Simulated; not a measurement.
# SrRu: from a guess to a relaxed structure

The task: take a trial cell of SrRu to zero force and stress.

Method: DFT PBE, scalar-relativistic, plane waves, PAW.

### 1 Starting point

It takes space group P6/mmm (No. 191, hexagonal). Conventional cell: a = 5.472 Å, b = 5.472 Å, c = 4.368 Å, α = 90.00°, β = 90.00°, γ = 120.00°. Sr (site symmetry -6m2) is surrounded by 6 Ru at 2.70 Å. Sr (site symmetry 6/mmm) is surrounded by 6 Ru at 2.74 Å. Ru (site symmetry mmm) is surrounded by 6 Sr at 2.70 to 2.74 Å and 4 Ru at 2.74 Å.

Structure file:

```cif
data_structure
_symmetry_space_group_name_H-M 'P6/mmm'
_symmetry_Int_Tables_number 191
_cell_length_a 5.4725
_cell_length_b 5.4725
_cell_length_c 4.3683
_cell_angle_alpha 90.000
_cell_angle_beta 90.000
_cell_angle_gamma 120.000
_cell_volume 113.30
loop_
_atom_site_label
_atom_site_type_symbol
_atom_site_symmetry_multiplicity
_atom_site_Wyckoff_symbol
_atom_site_fract_x
_atom_site_fract_y
_atom_site_fract_z
_atom_site_occupancy
Sr1 Sr 2 d 0.66667 0.33333 0.50000 1
Sr2 Sr 1 a 0.00000 0.00000 0.00000 1
Ru1 Ru 3 f 0.00000 0.50000 0.00000 1
```

Recipe of the guess: species swapped into a database cell of CoSn (P6/mmm, No. 191), with Ru on the Co sites and Sr on the Sn sites. The dimensions are guesses.

### 2 A first look at the guess

The input, input.yaml:

```yaml
crystal:
  lattice:
    - [5.47246329, 0.0, 0.0]
    - [-2.73623164, 4.73929223, 0.0]
    - [0.0, 0.0, 4.36832996]
  atoms:
    - { symbol: Sr, position: [0.66666667, 0.33333333, 0.5] }
    - { symbol: Sr, position: [0.33333333, 0.66666667, 0.5] }
    - { symbol: Sr, position: [0.0, 0.0, 0.0] }
    - { symbol: Ru, position: [0.0, 0.5, 0.0] }
    - { symbol: Ru, position: [0.5, 0.5, 0.0] }
    - { symbol: Ru, position: [0.5, 0.0, 0.0] }
basis:
  ecutwfc: 420
kpoints:
  mp_grid: { grid: [6, 6, 4] }
hamiltonian:
  xc: pbe
scf:
  occupations: { method: gaussian, width: 0.1 }
  lower_state_search: "off"
output:
  forces: true
  stress: true
  eigenvalues: true
```

The run is started by

```bash
$ dft run input.yaml --threads 1 --pin off --max-ram 2560MiB --backend cpu --events-out ev --progress --plain --runs-dir out
```

The program printed (excerpt; [...] marks lines left out):

```text
[...]
SCF converged after 8 iterations
Free energy (F): -28260.331747 eV
[...]
E sigma→0 (E₀):  -28260.309019 eV
Entropy (-TS):   -0.045455 eV (-7.576 meV/atom)
Fermi energy:    16.021753 eV
[...]
--- Forces (eV/Å), atoms counted from 1 ---
  atom   1  Sr    -0.00000000     0.00000000    -0.00000000
  atom   2  Sr     0.00000000    -0.00000000     0.00000000
  atom   3  Sr     0.00000000    -0.00000000     0.00000000
  atom   4  Ru    -0.00000000    -0.00000000     0.00000000
  atom   5  Ru    -0.00000000     0.00000000    -0.00000000
  atom   6  Ru    -0.00000000    -0.00000000    -0.00000000
[...]
--- Stress (GPa, compression-positive) ---
       32.686078      -0.000000       0.000000
       -0.000000      32.686078      -0.000000
       -0.000000      -0.000000      39.127749
  P = ⅓ Tr σ = 34.8333 GPa (348.333 kbar)
--- Band table (eV; the first three rows and the last of 21) ---
[...]
```

Run time: 6.6 s. Hardware: 1 thread of Arm Neoverse V1, shared host; peak memory 0.39 GiB.

From the probe: pressure 34.8 GPa, largest force 0.00 eV/Å, gap on this mesh none (metal). A guess like this is first relaxed loosely on the coarse mesh.

### 3 Coarse relaxation

input.yaml: that of step 2 with these lines changed.

```diff
@@ -25 +25,6 @@
   eigenvalues: true
+relax:
+  adjacent_minimum: "off"
+  f_tol: 0.04
+  max_steps: 70
+  cell: { stress_tol: 0.4 }
```

The run is started by

```bash
$ dft run input.yaml --threads 1 --pin off --max-ram 2560MiB --backend cpu --events-out ev --progress --plain --runs-dir out
```

The program printed:

```text
Warning: RAYON_NUM_THREADS=1 ignored (pool sized by the plan → 1); use --threads N
Engine: dft, aarch64-unknown-linux-gnu
Pseudopotentials: kind: paw
Pseudopotential: Sr, paw, valence charge 10, recommended cutoff 420 eV (normal), Sr.paw
Pseudopotential: Ru, paw, valence charge 16, recommended cutoff 420 eV (normal), Ru.paw
Functional definition: PBE
  parameter kappa = 0.804
  parameter beta = 0.06672455060314922
  exchange = pbe_x(kappa = kappa, mu = beta*pi^2/3)
  correlation = pbe_c(beta = beta)
Crystal: 6 atoms, lattice volume = 113.295 Å³
Basis set: ecut = 420 eV, 2241 PW (Γ), exchange–correlation on 80×80×60 points (8 copies of the dense FFT grid, shifted against one another)
Bands: 47, of which v1, the nominal top of the filled ones, is band 39 counted from 1 (38 counted from 0)
Symmetry: 24 space group operations
Space group: P6/mmm (ITA 191), of the structure as read, at distance tolerance 4.8e-5 Å
k-points: 21 of 144
Non-local potential: Sr, projectors of the file, l = 0: 3, l = 1: 2, l = 2: 2
Non-local potential: Ru, projectors of the file, l = 0: 3, l = 1: 2, l = 2: 2, l = 3: 1
PAW form: soft (Blöchl's): semilocal exchange-correlation on the pseudo side does not see the compensation charge
PAW one-centre angular grid: Sr, 110 points (default); XC on 64 Gauss nodes
PAW one-centre angular grid: Ru, 590 points (default); XC on 64 Gauss nodes
Initial density: superposition of atomic densities (neutral atoms: chi_scale 0, normalization atom), corrected by the library's trained network
Initial wavefunctions: pseudopotential atomic-orbital guess
Functional: x = pbe(κ = 0.804, μ = 0.2195149727645171), c = pbe(β = 0.06672455060314922)
SCF iter   1: F=—  HF=-28260.360759 eV  |F-HF|=—  |Δ(HF+E_count)|=         —  Δρ=1.55e-2  dr2=2.71e-1  ethr=1.77e-3  ⟨swp⟩=8.2  Hψ=4471  notcnv=0  defer=1
preconditioner: auto → Kerker (q_TF=auto, 2.564 Å⁻¹)  [metal: Δε(μ)=0.042 eV  Ē_g=9.492 eV  σ=0.100 eV  W_gap=0.23  n_scr=26 (ndim 8)  ℏωp=24.2 eV  f_vac=0.009  D(μ)=9.79/eV (n_scr^D=130)]
SCF iter   2: F=—  HF=-28260.335866 eV  |F-HF|=—  |Δ(HF+E_count)|=   2.49e-2  Δρ=6.51e-3  dr2=3.57e-2  ethr=3.47e-4  ⟨swp⟩=1.0  Hψ=1155  notcnv=0  defer=2
SCF iter   3: F=—  HF=-28260.331610 eV  |F-HF|=—  |Δ(HF+E_count)|=   4.26e-3  Δρ=1.15e-3  dr2=5.58e-4  ethr=4.58e-5  ⟨swp⟩=2.0  Hψ=1189  notcnv=0  defer=2
SCF iter   4: F=—  HF=-28260.331712 eV  |F-HF|=—  |Δ(HF+E_count)|=   1.02e-4  Δρ=1.57e-4  dr2=2.99e-5  ethr=7.15e-7  ⟨swp⟩=3.0  Hψ=1820  notcnv=0  defer=2
SCF iter   5: F=—  HF=-28260.331747 eV  |F-HF|=—  |Δ(HF+E_count)|=   3.54e-5  Δρ=5.27e-5  dr2=7.29e-6  ethr=3.83e-8  ⟨swp⟩=2.1  Hψ=1472  notcnv=0  defer=2
SCF iter   6: F=—  HF=-28260.331747 eV  |F-HF|=—  |Δ(HF+E_count)|=   6.04e-7  Δρ=2.14e-5  dr2=1.04e-6  ethr=9.35e-9  ⟨swp⟩=1.7  Hψ=1109  notcnv=0  defer=2
SCF iter   7: F=—  HF=-28260.331747 eV  |F-HF|=—  |Δ(HF+E_count)|=   8.97e-8  Δρ=8.91e-6  dr2=1.24e-7  ethr=1.33e-9  ⟨swp⟩=2.0  Hψ=1233  notcnv=0  defer=2
SCF iter   8: F=-28260.331747 eV  HF=-28260.331747 eV  |F-HF|=5.38e-9  |Δ(HF+E_count)|=   4.75e-9  Δρ=2.80e-6  dr2=1.08e-8  ethr=1.28e-10  ⟨swp⟩=9.9  Hψ=4097  notcnv=0
SCF 1 converged in 8 iterations: F = -28260.331747 eV  dr2 = 1.08e-8
relax step   1: F+E_penalty+E_count = -28260.33174669 eV  Δ(F+E_penalty+E_count) = +0.000e0 eV  max|allowed force component| = 1.110e-16 eV/Å  Δτ_max = 0.0000 Å  P = +34.833 GPa  Ω = 113.295 Å³  (8 SCF iters, dr2 threshold 1.00e-7 eV, accepted)
Crystal: 6 atoms, lattice volume = 128.701 Å³
Basis set: ecut = 420 eV, 2535 PW (Γ), exchange–correlation on 80×80×60 points (8 copies of the dense FFT grid, shifted against one another)
Initial density: handed on by an earlier stage of this run
Initial wavefunctions: those handed on with the density
iter 1 solved again at ethr=4.29e-4 eV; its pass at ethr=3.10e-3 eV (dr2=3.35e-1 eV) is discarded
SCF iter   1: F=—  HF=-28262.835223 eV  |F-HF|=—  |Δ(HF+E_count)|=         —  Δρ=1.27e-2  dr2=3.35e-1  ethr=4.29e-4  ⟨swp⟩=1.0  Hψ=5342  notcnv=0
preconditioner: auto → LDOS  [metal: Δε(μ)=0.021 eV  Ē_g=9.120 eV  σ=0.100 eV  W_gap=0.12  n_scr=26 (ndim 8)  ℏωp=22.7 eV  f_vac=0.033  D(μ)=10.44/eV (n_scr^D=136)  β→1.0]
SCF iter   2: F=—  HF=-28262.798227 eV  |F-HF|=—  |Δ(HF+E_count)|=   3.70e-2  Δρ=9.08e-3  dr2=1.00e-1  ethr=4.29e-4  ⟨swp⟩=2.0  Hψ=1463  notcnv=0
SCF iter   3: F=—  HF=-28262.787044 eV  |F-HF|=—  |Δ(HF+E_count)|=   1.12e-2  Δρ=2.15e-3  dr2=4.64e-3  ethr=1.28e-4  ⟨swp⟩=2.0  Hψ=1357  notcnv=0  defer=2
SCF iter   4: F=—  HF=-28262.786427 eV  |F-HF|=—  |Δ(HF+E_count)|=   6.17e-4  Δρ=7.22e-4  dr2=4.94e-4  ethr=5.95e-6  ⟨swp⟩=2.6  Hψ=1797  notcnv=0  defer=2
SCF iter   5: F=—  HF=-28262.786372 eV  |F-HF|=—  |Δ(HF+E_count)|=   5.49e-5  Δρ=2.17e-4  dr2=8.92e-5  ethr=6.33e-7  ⟨swp⟩=2.3  Hψ=1584  notcnv=0  defer=2
SCF iter   6: F=—  HF=-28262.786377 eV  |F-HF|=—  |Δ(HF+E_count)|=   5.10e-6  Δρ=6.95e-5  dr2=8.64e-6  ethr=1.14e-7  ⟨swp⟩=2.3  Hψ=1300  notcnv=0  defer=2
SCF iter   7: F=—  HF=-28262.786378 eV  |F-HF|=—  |Δ(HF+E_count)|=   5.81e-7  Δρ=4.04e-5  dr2=1.66e-6  ethr=1.11e-8  ⟨swp⟩=2.2  Hψ=1464  notcnv=0  defer=2
SCF iter   8: F=-28262.786378 eV  HF=-28262.786378 eV  |F-HF|=1.37e-8  |Δ(HF+E_count)|=   1.01e-7  Δρ=7.09e-6  dr2=6.06e-8  ethr=7.69e-10  ⟨swp⟩=7.5  Hψ=4016  notcnv=0
SCF 2 converged in 8 iterations: F = -28262.786378 eV  dr2 = 6.06e-8
relax step   2: F+E_penalty+E_count = -28262.78637774 eV  Δ(F+E_penalty+E_count) = -2.455e0 eV  max|allowed force component| = 5.551e-17 eV/Å  Δτ_max = 0.0000 Å  P = +17.111 GPa  Ω = 128.701 Å³  energy of the carried Pulay correction = -2.764e-3 eV  (8 SCF iters, dr2 threshold 6.00e-7 eV, accepted)
Crystal: 6 atoms, lattice volume = 140.313 Å³
Basis set: ecut = 420 eV, 2753 PW (Γ), exchange–correlation on 80×80×60 points (8 copies of the dense FFT grid, shifted against one another)
iter 1 solved again at ethr=2.69e-4 eV; its pass at ethr=3.10e-3 eV (dr2=2.10e-1 eV) is discarded
SCF iter   1: F=—  HF=-28263.862804 eV  |F-HF|=—  |Δ(HF+E_count)|=         —  Δρ=1.07e-2  dr2=2.19e-1  ethr=2.69e-4  ⟨swp⟩=1.0  Hψ=4520  notcnv=0
preconditioner: auto → LDOS  [metal: Δε(μ)=0.028 eV  Ē_g=8.893 eV  σ=0.100 eV  W_gap=0.16  n_scr=26 (ndim 8)  ℏωp=21.7 eV  f_vac=0.040  D(μ)=14.61/eV (n_scr^D=192)  β→1.0]
SCF iter   2: F=—  HF=-28263.843460 eV  |F-HF|=—  |Δ(HF+E_count)|=   1.93e-2  Δρ=1.14e-2  dr2=7.75e-2  ethr=2.69e-4  ⟨swp⟩=2.2  Hψ=1460  notcnv=0
SCF iter   3: F=—  HF=-28263.830015 eV  |F-HF|=—  |Δ(HF+E_count)|=   1.34e-2  Δρ=2.28e-3  dr2=6.68e-3  ethr=9.94e-5  ⟨swp⟩=2.4  Hψ=1546  notcnv=0
SCF iter   4: F=—  HF=-28263.829247 eV  |F-HF|=—  |Δ(HF+E_count)|=   7.69e-4  Δρ=7.38e-4  dr2=9.68e-4  ethr=8.57e-6  ⟨swp⟩=1.4  Hψ=1373  notcnv=0  defer=1
SCF iter   5: F=—  HF=-28263.829258 eV  |F-HF|=—  |Δ(HF+E_count)|=   1.16e-5  Δρ=2.01e-4  dr2=8.24e-5  ethr=1.24e-6  ⟨swp⟩=2.0  Hψ=1312  notcnv=0  defer=1
SCF iter   6: F=—  HF=-28263.828926 eV  |F-HF|=—  |Δ(HF+E_count)|=   3.32e-4  Δρ=6.54e-5  dr2=8.71e-6  ethr=1.06e-7  ⟨swp⟩=2.3  Hψ=1655  notcnv=0  defer=1
SCF iter   7: F=—  HF=-28263.828926 eV  |F-HF|=—  |Δ(HF+E_count)|=   1.95e-7  Δρ=5.16e-5  dr2=3.00e-6  ethr=1.12e-8  ⟨swp⟩=2.2  Hψ=1394  notcnv=0  defer=1
SCF iter   8: F=-28263.828926 eV  HF=-28263.828926 eV  |F-HF|=9.26e-8  |Δ(HF+E_count)|=   3.87e-7  Δρ=1.14e-5  dr2=1.87e-7  ethr=7.69e-10  ⟨swp⟩=6.4  Hψ=4611  notcnv=0
SCF 3 converged in 8 iterations: F = -28263.828926 eV  dr2 = 1.87e-7
relax step   3: F+E_penalty+E_count = -28263.82892556 eV  Δ(F+E_penalty+E_count) = -1.043e0 eV  max|allowed force component| = 5.243e-17 eV/Å  Δτ_max = 0.0000 Å  P = +8.880 GPa  Ω = 140.313 Å³  energy of the carried Pulay correction = -4.526e-3 eV  (8 SCF iters, dr2 threshold 6.00e-7 eV, accepted)
[... 13 lines left out ...]
relax step   4: F+E_penalty+E_count = -28264.31319077 eV  Δ(F+E_penalty+E_count) = -4.843e-1 eV  max|allowed force component| = 7.170e-17 eV/Å  Δτ_max = 0.0000 Å  P = +3.241 GPa  Ω = 150.110 Å³  energy of the carried Pulay correction = -5.822e-3 eV  (8 SCF iters, dr2 threshold 6.00e-7 eV, accepted)
[... 13 lines left out ...]
relax step   5: F+E_penalty+E_count = -28264.43257585 eV  Δ(F+E_penalty+E_count) = -1.194e-1 eV  max|allowed force component| = 2.544e-17 eV/Å  Δτ_max = 0.0000 Å  P = -0.221 GPa  Ω = 156.758 Å³  energy of the carried Pulay correction = -6.560e-3 eV  (8 SCF iters, dr2 threshold 6.00e-7 eV, accepted)
[... 11 lines left out ...]
relax step   6: F+E_penalty+E_count = -28264.43433270 eV  Δ(F+E_penalty+E_count) = -1.757e-3 eV  max|allowed force component| = 5.089e-17 eV/Å  Δτ_max = 0.0000 Å  P = +0.157 GPa  Ω = 155.769 Å³  energy of the carried Pulay correction = -6.374e-3 eV  (6 SCF iters, dr2 threshold 4.90e-7 eV, accepted)
[... 12 lines left out ...]
relax step   7: F+E_penalty+E_count = -28264.55998852 eV  Δ(F+E_penalty+E_count) = -1.257e-1 eV  max|allowed force component| = 3.547e-17 eV/Å  Δτ_max = 0.0000 Å  P = +1.535 GPa  Ω = 155.769 Å³  stress off target by 2.89e0 GPa  SCF on the basis re-selected at this cell (its energy is not comparable with the rows above)  (7 SCF iters)
[... 13 lines left out ...]
relax step   8: F+E_penalty+E_count = -28264.59458614 eV  Δ(F+E_penalty+E_count) = -3.460e-2 eV  max|allowed force component| = 5.166e-17 eV/Å  Δτ_max = 0.0000 Å  P = +0.432 GPa  Ω = 158.850 Å³  energy of the carried Pulay correction = -3.647e-4 eV  (7 SCF iters, dr2 threshold 6.00e-7 eV, accepted)
[... 11 lines left out ...]
relax step   9: F+E_penalty+E_count = -28264.60074909 eV  Δ(F+E_penalty+E_count) = -6.163e-3 eV  max|allowed force component| = 6.939e-17 eV/Å  Δτ_max = 0.0000 Å  P = -0.010 GPa  Ω = 160.257 Å³  energy of the carried Pulay correction = -5.507e-4 eV  (6 SCF iters, dr2 threshold 6.00e-7 eV, accepted)
iter 1 solved again at ethr=8.07e-7 eV; its pass at ethr=3.10e-3 eV (dr2=6.30e-4 eV) is discarded
SCF iter   1: F=—  HF=-28264.601035 eV  |F-HF|=—  |Δ(HF+E_count)|=         —  Δρ=9.00e-5  dr2=9.06e-7  ethr=8.07e-7  ⟨swp⟩=3.1  Hψ=7172  notcnv=0
eigensolver tolerance schedule: the retry pair's looser diagonalisation over-reported the residual by 694.43 of it (diagonalisation noise at 0.22 of the residual, at the tolerance the schedule requests for it); recorded, not acted on — ethr = c·dr2/N_el stays at c = 1.0e-1
preconditioner: auto → LDOS  [metal: Δε(μ)=0.013 eV  Ē_g=8.676 eV  σ=0.100 eV  W_gap=0.07  n_scr=28 (ndim 8)  ℏωp=20.3 eV  f_vac=0.041  D(μ)=15.27/eV (n_scr^D=198)  β→1.0]
SCF iter   2: F=—  HF=-28264.601157 eV  |F-HF|=—  |Δ(HF+E_count)|=   1.23e-4  Δρ=2.46e-5  dr2=3.72e-7  ethr=1.16e-9  ⟨swp⟩=3.0  Hψ=2119  notcnv=0
SCF iter   3: F=—  HF=-28264.601157 eV  |F-HF|=—  |Δ(HF+E_count)|=   2.46e-7  Δρ=9.35e-6  dr2=5.46e-8  ethr=4.77e-10  ⟨swp⟩=2.1  Hψ=1768  notcnv=0
SCF iter   4: F=—  HF=-28264.601157 eV  |F-HF|=—  |Δ(HF+E_count)|=   1.50e-7  Δρ=2.91e-6  dr2=9.10e-9  ethr=7.00e-11  ⟨swp⟩=2.6  Hψ=1805  notcnv=0
SCF iter   5: F=-28264.601157 eV  HF=-28264.601157 eV  |F-HF|=4.62e-10  |Δ(HF+E_count)|=   6.16e-9  Δρ=9.73e-7  dr2=1.57e-9  ethr=4.92e-12  ⟨swp⟩=6.5  Hψ=3948  notcnv=0
SCF 10 converged in 5 iterations: F = -28264.601157 eV  dr2 = 1.57e-9
relax step  10: F+E_penalty+E_count = -28264.60115721 eV  Δ(F+E_penalty+E_count) = -4.081e-4 eV  max|allowed force component| = 8.712e-17 eV/Å  Δτ_max = 0.0000 Å  P = -0.019 GPa  Ω = 160.257 Å³  stress off target by 1.11e-1 GPa  SCF on the basis re-selected at this cell (its energy is not comparable with the rows above)  (5 SCF iters)
basis re-selected at this cell: Δ(F+E_penalty+E_count) = -4.081e-4 eV, ΔP = -0.009 GPa vs the last step (what re-selecting the basis moved, of the pressure what is left beyond the Pulay correction that the steps carried, after the strain that the cell walked since its last selection, with what the two solves' SCF thresholds leave and, on support functions, any second-order correction that the steps lacked; it is no measure of the basis error at this ecutwfc). This SCF's stress stands 1.11e-1 GPa from its target on what of the cell is left free (relax.cell.stress_tol is 4.00e-1 GPa) and its largest allowed force component is 8.71e-17 eV/Å (relax.f_tol is 4.00e-2 eV/Å): within both
SCF converged after 5 iterations
Free energy (F): -28264.601157 eV
Harris-Foulkes:  -28264.601157 eV  (|F-HF|=4.62e-10)
Internal energy: -28264.524793 eV  (E = F + TS)
E sigma→0 (E₀):  -28264.562975 eV
Entropy (-TS):   -0.076364 eV (-12.727 meV/atom)
Fermi energy:    10.718148 eV
--- Per-component energies (eV) ---
  E_band       = -900.189308
  E_kinetic    = 2285.538367
  E_local      = -9209.467989  (includes V_loc(G=0)·N_el)
  E_nonlocal   = 1646.129241
  E_hartree    = 3184.990544
  E_xc         = -1087.879261
  E_vxc        = -1198.504316  (∫ρ·V_xc dr)
  E_paw        = -18470.499711  (= ΣΔE_a)
  E_vpaw       = -793.866295  (= ΣTr[D̂ρ^β])
  E_aug_tail   = -0.000557  (compensation charges beyond the density's cutoff)
  E_ewald      = -6613.335428
  E_smearing   = -0.076364  (= −TS)
  E_closure    = -0.000000  (closes the sum)
  Σ components = -28264.601157   (vs F -28264.601157, Δ=0.00e0)
--- Forces (eV/Å), atoms counted from 1 ---
  atom   1  Sr    -0.00000000     0.00000000    -0.00000000
  atom   2  Sr     0.00000000    -0.00000000     0.00000000
  atom   3  Sr     0.00000000    -0.00000000     0.00000000
  atom   4  Ru     0.00000000     0.00000000     0.00000000
  atom   5  Ru     0.00000000     0.00000000     0.00000000
  atom   6  Ru    -0.00000000    -0.00000000     0.00000000
  max |Σ_I F_I| component: 9.25e-18 eV/Å
--- Stress (GPa, compression-positive) ---
       -0.083638       0.000000       0.000000
        0.000000      -0.083638      -0.000000
        0.000000      -0.000000       0.111165
  P = ⅓ Tr σ = -0.0187 GPa (-0.187 kbar)
--- Band table (eV; the first three rows and the last of 21) ---
  k-point 0: bands = ["-60.9577", "-60.9291", "-60.9291", "-31.2663", "-31.0501", "-31.0501", "-30.9185", "-30.8836", "-30.8836", "-30.8756", "-30.8756", "-30.8088", "-24.4407", "-24.3104", "-23.3007", "-6.8862", "-6.8862", "-6.3867", "-6.3076", "-6.3076", "-6.2388", "-5.5112", "-5.4471", "-5.4471", "6.1462", "7.7298", "7.9756", "7.9756", "8.6784", "8.7394", "8.7394", "8.7531", "9.9617", "9.9617", "10.4273", "10.4273", "10.8654", "10.9408", "10.9408", "11.5793", "11.6451", "12.1389", "12.1389", "12.4736", "12.6915", "12.6915", "12.8014"]
  k-point 1: bands = ["-60.9577", "-60.9291", "-60.9291", "-31.2661", "-31.0500", "-31.0500", "-30.9191", "-30.8836", "-30.8836", "-30.8756", "-30.8756", "-30.8088", "-24.4386", "-24.3112", "-23.3006", "-6.8798", "-6.8798", "-6.4112", "-6.3080", "-6.3080", "-6.2262", "-5.5208", "-5.4487", "-5.4487", "6.5113", "7.8908", "7.9287", "7.9287", "8.3321", "8.7169", "8.7408", "8.7408", "9.6867", "9.6867", "10.4319", "10.4319", "10.7749", "10.8535", "10.9150", "10.9150", "12.3743", "12.4736", "12.5517", "12.5517", "13.0012", "13.1728", "13.1728"]
  k-point 2: bands = ["-60.9576", "-60.9291", "-60.9291", "-31.2659", "-31.0500", "-31.0500", "-30.9197", "-30.8837", "-30.8837", "-30.8756", "-30.8756", "-30.8088", "-24.4364", "-24.3121", "-23.3006", "-6.8733", "-6.8733", "-6.4357", "-6.3084", "-6.3084", "-6.2135", "-5.5301", "-5.4503", "-5.4503", "6.9337", "7.8728", "7.8728", "8.0168", "8.1944", "8.7341", "8.7341", "8.8811", "9.4909", "9.4909", "9.6593", "10.4390", "10.4390", "10.8417", "10.9637", "10.9637", "12.4737", "13.1791", "13.2493", "13.2949", "13.2949", "13.5281", "13.5281"]
  k-point 20: bands = ["-60.9434", "-60.9434", "-60.9291", "-31.1406", "-31.1406", "-31.0026", "-30.9264", "-30.9017", "-30.9017", "-30.8837", "-30.8608", "-30.8608", "-24.3747", "-24.3747", "-23.2905", "-6.9574", "-6.5962", "-6.5962", "-6.3297", "-6.3297", "-6.2210", "-5.5281", "-5.5150", "-5.5150", "8.6706", "8.6706", "8.7466", "8.7466", "8.7855", "8.9526", "9.0540", "9.4564", "9.4564", "9.7444", "9.7444", "9.8619", "9.8619", "9.8872", "10.3322", "10.3322", "10.7221", "11.4210", "11.4210", "11.6344", "12.1100", "13.2804", "14.3081"]
--- Relaxed structure (8 steps of the walk, 8 accepted, 2 SCFs on fresh bases) ---
  F+E_penalty+E_count = -28264.60115721 eV   max|allowed force component| = 8.712e-17 eV/Å   (the final SCF, on the basis selected at the relaxed cell)
  cell:  # Å, volume = 160.2570 Å³
    - [5.867731024138846, -3.095257085189783e-9, 4.9371206508204475e-33]
    - [-2.933865509388852, 5.08160413102595, -4.5965716614230676e-33]
    - [1.6227642713171522e-33, -2.318234673310217e-34, 5.37459886124954]
  atoms:
    - { symbol: Sr, position: [0.6666666666666666, 0.33333333333333326, 0.49999999999999994] }
    - { symbol: Sr, position: [0.33333333333333337, 0.6666666666666666, 0.49999999999999994] }
    - { symbol: Sr, position: [-1.6100471019161206e-34, -1.0159375434351628e-35, 2.2580033556423976e-36] }
    - { symbol: Ru, position: [1.3316421583310386e-67, 0.49999999999999994, -9.717068677925517e-35] }
    - { symbol: Ru, position: [0.5, 0.5, -4.843225841636374e-35] }
    - { symbol: Ru, position: [0.49999999999999994, 5.169878828456423e-26, 3.55941698460206e-34] }
```

It took 85 s on 1 thread of Arm Neoverse V1, shared host; peak memory 0.45 GiB.

The steps of the relaxation:

```
step  E - E(step 1) (eV/cell)  largest force component (eV/Å)  pressure (GPa)  volume (Å³)
   1                   0.0000                          0.0000           34.83       113.30
   2                  -2.4546                          0.0000           17.11       128.70
   3                  -3.4972                          0.0000            8.88       140.31
   4                  -3.9814                          0.0000            3.24       150.11
   5                  -4.1008                          0.0000           -0.22       156.76
   6                  -4.1026                          0.0000            0.16       155.77
   7                  -4.2282                          0.0000            1.53       155.77
   8                  -4.2628                          0.0000            0.43       158.85
   9                  -4.2690                          0.0000           -0.01       160.26
  10                  -4.2694                          0.0000           -0.02       160.26
```

Step 1 is the start. Steps 7, 10 each repeat the geometry before them on a plane-wave basis chosen anew, so the energy can jump there without any move.

|  | before | after | change |
| --- | --- | --- | --- |
| a (Å) | 5.472 | 5.868 | +7.2 % |
| b (Å) | 5.472 | 5.868 | +7.2 % |
| c (Å) | 4.368 | 5.375 | +23.0 % |
| volume (Å³/atom) | 18.88 | 26.71 | +41.5 % |
| shortest distance (Å) | 2.696 | 2.934 | +8.8 % |
| space group (0.01 Å) | P6/mmm | P6/mmm | same |

Forces and stress were held to the start's 24 operations: a distortion of lower symmetry was not tested.

(Part 1 of 2 ends here.)
